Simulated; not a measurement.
# C3H8AlCl: inputs that go wrong

3 inputs were typed for C3H8AlCl. Each is run as it stands; the log then has to tell whether the result can be used.

Computed with an electronic-structure code, Gaussian basis. Level: the settings change from run to run.

## Step 1: The molecule

The structure was relaxed beforehand with PBE0-D4 in a triple-zeta def2 set.

SMILES `C[CH2][Al]([CH3])[Cl]`, 13 atoms, charge 0, spin multiplicity 1.

Atoms are counted from 1 here; the program's logs count them from 0.

Bond lengths: C1–C2 1.529 Å, C1–H6 1.094 Å, C1–H7 1.094 Å, C1–H8 1.094 Å, C2–Al3 1.952 Å, C2–H9 1.098 Å, C2–H10 1.097 Å, Al3–C4 1.944 Å, Al3–Cl5 2.114 Å, C4–H11 1.092 Å, C4–H12 1.095 Å, C4–H13 1.095 Å. Angles: C2–C1–H6 112.0°, C2–C1–H7 111.8°, C2–C1–H8 111.8°, H6–C1–H7 107.1°, H6–C1–H8 107.1°, H7–C1–H8 106.7°, C1–C2–Al3 115.6°, C1–C2–H9 110.5°, C1–C2–H10 110.5°, Al3–C2–H9 107.6°, Al3–C2–H10 107.6°, H9–C2–H10 104.3°, C2–Al3–C4 125.2°, C2–Al3–Cl5 116.7°, C4–Al3–Cl5 118.2°, Al3–C4–H11 112.4°, Al3–C4–H12 110.7°, Al3–C4–H13 110.9° and more.

## Step 2: Attempt 1

The input, in.yaml:

```yaml
crystal:
  periodic: [false, false, false]
  atoms:
    - {symbol: C, position_ang: [-2.776274, 2.005368, 2.047820]}
    - {symbol: C, position_ang: [-0.722317, 2.864425, -0.472620]}
    - {symbol: Al, position_ang: [1.885855, -0.241641, -1.880867]}
    - {symbol: C, position_ang: [2.053000, -4.215844, -0.312425]}
    - {symbol: Cl, position_ang: [4.729163, 0.854475, -5.395102]}
    - {symbol: H, position_ang: [-4.176351, 3.837947, 2.736324]}
    - {symbol: H, position_ang: [-1.554292, 1.282075, 3.989803]}
    - {symbol: H, position_ang: [-4.235582, 0.193974, 1.433780]}
    - {symbol: H, position_ang: [0.655480, 4.743237, 0.161530]}
    - {symbol: H, position_ang: [-1.991230, 3.667144, -2.363373]}
    - {symbol: H, position_ang: [3.731940, -5.555239, -1.386833]}
    - {symbol: H, position_ang: [-0.068952, -5.326034, -0.577578]}
    - {symbol: H, position_ang: [2.514878, -4.186450, 2.051665]}
basis:
  gaussian: {orbitals: def2-TZVPD}
total_charge: 1
magnetization: {spin_polarized: true, initial_magnetization: 1}
hamiltonian: {xc: {name: revPBE}, dispersion: d4, pseudopotentials: {relativity: none}}
output: {forces: true}
```

On the command line:

```console
dft run in.yaml --threads 4 --pin off --events-out ev --progress --plain --max-ram 10444MiB
```

The program printed (excerpt; [...] marks lines left out):

```text
Functional definition: revPBE
  name "revPBE"
  cite "Zhang & Yang, Phys. Rev. Lett. 80, 890 (1998) doi:10.1103/PhysRevLett.80.890"
  cite "Perdew, Burke & Ernzerhof, Phys. Rev. Lett. 77, 3865 (1996) doi:10.1103/PhysRevLett.77.3865"
[...]
1474 factors; their error is unknown
[...]
mean field -22308.89953416 eV, -819.8369363652 hartree, gradient 5.3e-10 eV, S^2 6.035076; 12 other end points of the search recorded, 0 dependent functions left out
[...]
reference -22308.89969558 eV, -819.8369422974 hartree; 28, 27 occupied and 244, 245 virtual orbitals, 1474 factors
Total energy: -22309.23232098 eV, -819.8491660553 hartree
Atom 0 at    -2.776274     2.005368     2.047820 Å, force    -0.630631    -0.140462     0.401913 eV/Å
Atom 1 at    -0.722317     2.864425    -0.472620 Å, force     0.152099     0.729631    -0.019280 eV/Å
Atom 2 at     1.885855    -0.241641    -1.880867 Å, force     0.109064    -0.026574    -0.104202 eV/Å
Atom 3 at     2.053000    -4.215844    -0.312425 Å, force    -0.232299    -0.624086     0.498060 eV/Å
Atom 4 at     4.729163     0.854475    -5.395102 Å, force    -0.163841    -0.061508     0.200522 eV/Å
Atom 5 at    -4.176351     3.837947     2.736324 Å, force     0.538571    -0.714232    -0.283081 eV/Å
Atom 6 at    -1.554292     1.282075     3.989803 Å, force    -0.321620     0.187277    -0.478753 eV/Å
Atom 7 at    -4.235582     0.193974     1.433780 Å, force     0.571390     0.723791     0.234272 eV/Å
Atom 8 at     0.655480     4.743237     0.161530 Å, force    -0.526114    -0.726277    -0.239150 eV/Å
Atom 9 at    -1.991230     3.667144    -2.363373 Å, force     0.283155    -0.149997     0.354100 eV/Å
Atom 10 at     3.731940    -5.555239    -1.386833 Å, force    -0.446136     0.370935     0.280247 eV/Å
Atom 11 at    -0.068952    -5.326034    -0.577578 Å, force     0.852683     0.444891     0.107871 eV/Å
Atom 12 at     2.514878    -4.186450     2.051665 Å, force    -0.186320    -0.013390    -0.952520 eV/Å
Dipole moment:    -1.303432    -0.346403     1.530613 e Å
```

It took 69 s on 4 threads of AMD EPYC 9R45, shared host; peak memory 0.98 GiB.

Diagnosis: It ended without an error, which proves nothing about the input. The geometry is stretched to more than twice its size. The shortest distance is 2.40 Å (C4–H11), against 1.09 Å in the relaxed molecule. It also asks for charge 1 and multiplicity 2, another species or state than the molecule above. Its energy is no property of the relaxed molecule. Cure: use the relaxed coordinates, and set charge and spin to those of the species named.

## Step 3: Attempt 2

The input, in.yaml:

```yaml
crystal:
  periodic: [false, false, false]
  atoms:
    - {symbol: C, position_ang: [-2.776274, 2.005368, 2.047820]}
    - {symbol: C, position_ang: [-0.722317, 2.864425, -0.472620]}
    - {symbol: Al, position_ang: [1.885855, -0.241641, -1.880867]}
    - {symbol: C, position_ang: [2.053000, -4.215844, -0.312425]}
    - {symbol: Cl, position_ang: [4.729163, 0.854475, -5.395102]}
    - {symbol: H, position_ang: [-4.176351, 3.837947, 2.736324]}
    - {symbol: H, position_ang: [-1.554292, 1.282075, 3.989803]}
    - {symbol: H, position_ang: [-4.235582, 0.193974, 1.433780]}
    - {symbol: H, position_ang: [0.655480, 4.743237, 0.161530]}
    - {symbol: H, position_ang: [-1.991230, 3.667144, -2.363373]}
    - {symbol: H, position_ang: [3.731940, -5.555239, -1.386833]}
    - {symbol: H, position_ang: [-0.068952, -5.326034, -0.577578]}
    - {symbol: H, position_ang: [2.514878, -4.186450, 2.051665]}
basis:
  gaussian: {orbitals: "6-31G*"}
hamiltonian: {xc: {name: LC-wPBE}}
output: {forces: true}
```

The command is unchanged.

The program printed (excerpt; [...] marks lines left out):

```text
Functional definition: LC-wPBE
  name "LC-wPBE"
  cite "Vydrov & Scuseria, J. Chem. Phys. 125, 234109 (2006) doi:10.1063/1.2409292"
  cite "Heyd & Scuseria, J. Chem. Phys. 120, 7274 (2004) doi:10.1063/1.1668634"
  cite "Ernzerhof & Perdew, J. Chem. Phys. 109, 3313 (1998) doi:10.1063/1.476928"
  cite "Perdew, Burke & Ernzerhof, Phys. Rev. Lett. 77, 3865 (1996) doi:10.1103/PhysRevLett.77.3865"
  parent pbe
[...]
1288 factors; their error is unknown
410 factors; integrals over basis functions are off by at most 8.6e-5 eV
[...]
mean field -22295.43469836 eV, -819.3421127762 hartree, gradient 8.9e-8 eV, S^2 0.000000; 6 other end points of the search recorded, 0 dependent functions left out
[...]
reference -22295.43469837 eV, -819.3421127768 hartree; 28, 28 occupied and 71, 71 virtual orbitals, 1288 factors
Total energy: -22295.43469837 eV, -819.3421127768 hartree
[...]
Atom 3 at     2.053000    -4.215844    -0.312425 Å, force     0.093690    -2.593859     1.014030 eV/Å
Atom 4 at     4.729163     0.854475    -5.395102 Å, force    -0.433670    -0.157424     0.531705 eV/Å
Atom 5 at    -4.176351     3.837947     2.736324 Å, force     1.623831    -2.074002    -0.820932 eV/Å
Atom 6 at    -1.554292     1.282075     3.989803 Å, force    -1.231276     0.782113    -2.093610 eV/Å
Atom 7 at    -4.235582     0.193974     1.433780 Å, force     1.577116     1.924390     0.583242 eV/Å
Atom 8 at     0.655480     4.743237     0.161530 Å, force    -1.868923    -2.383067    -0.921388 eV/Å
Atom 9 at    -1.991230     3.667144    -2.363373 Å, force     1.713057    -0.927071     2.496176 eV/Å
Atom 10 at     3.731940    -5.555239    -1.386833 Å, force    -1.952871     1.559744     1.248525 eV/Å
Atom 11 at    -0.068952    -5.326034    -0.577578 Å, force     2.293645     1.227025     0.260258 eV/Å
Atom 12 at     2.514878    -4.186450     2.051665 Å, force    -0.484159     0.002617    -2.556116 eV/Å
Dipole moment:    -1.602123    -0.168313     1.787895 e Å
```

Wall time 3.1 s (4 threads of AMD EPYC 9R45, shared host).

Diagnosis: The run converged, but a converged run isn't a right one. The geometry is stretched to more than twice its size. The shortest distance is 2.40 Å (C4–H11), against 1.09 Å in the relaxed molecule. Its energy is no property of the relaxed molecule. Cure: use the relaxed coordinates.

## Step 4: Attempt 3

The input, in.yaml:

```yaml
crystal:
  periodic: [true, true, true]
  atoms:
    - {symbol: C, position_ang: [-1.302348, 1.297318, 0.974120]}
    - {symbol: C, position_ang: [-0.116821, 1.163294, -0.044356]}
    - {symbol: Al, position_ang: [0.699829, -0.071223, -0.879715]}
    - {symbol: C, position_ang: [1.097902, -1.676305, -0.241358]}
    - {symbol: Cl, position_ang: [2.302385, 0.427269, -2.476573]}
    - {symbol: H, position_ang: [-1.693182, 1.799624, 1.459055]}
    - {symbol: H, position_ang: [-0.777013, 0.472447, 1.654349]}
    - {symbol: H, position_ang: [-1.832122, 0.023418, 0.706545]}
    - {symbol: H, position_ang: [0.207122, 1.977166, -0.120602]}
    - {symbol: H, position_ang: [-0.726528, 1.605772, -1.200222]}
    - {symbol: H, position_ang: [1.669930, -2.434427, -0.508503]}
    - {symbol: H, position_ang: [0.132106, -2.527407, -0.314166]}
    - {symbol: H, position_ang: [1.241648, -1.658519, 1.292823]}
basis:
  gaussian: {orbitals: def2-TZVPD, fitting: {mean_field: cc-pVTZ-jkfit}}
hamiltonian: {xc: {name: HF}}
accuracy: high
output: {forces: true}
```

Same command.

The program printed:

```text
Error: YAML parse error: error: line 2 column 3: crystal: missing field `lattice` (a structure is typed as `lattice` and `atoms`, a molecule's as `atoms` in Å alone, or read from a run's directory, `checkpoint`)
 --> <input>:2:3
  |
1 | crystal:
2 |   periodic: [true, true, true]
  |   ^ crystal: missing field `lattice` (a structure is typed as `lattice` and `atoms`, a molecule's as `atoms` in Å alone, or read from a run's directory, `checkpoint`)
3 |   atoms:
4 |     - {symbol: C, position_ang: [-1.302348, 1.297318, 0.974120]}
  |
```

Run time: 0.05 s. Hardware: 4 threads of AMD EPYC 9R45, shared host.

What is wrong: The program refused the input. The molecule is marked periodic without a cell. Its coordinates are also moved off the relaxed structure (shortest distance 0.80 Å, against 1.09 Å), and have to be restored too. Cure: set periodic to false, or give a lattice.

## Step 5: How the tries ended

```csv
attempt,level,ended,cause,time
1,revPBE/def2-TZVPD,converged,the geometry is stretched to more than twice its size,69 s
2,LC-wPBE/6-31G*,converged,the geometry is stretched to more than twice its size,3.1 s
3,HF/def2-TZVPD,refused,the molecule is marked periodic without a cell,0.05 s
```

2 converged, 1 refused. A refusal costs next to no computing time. The dangerous case is the input that converges on a wrong geometry, charge, spin, basis or grid: often only a look at the input shows it.
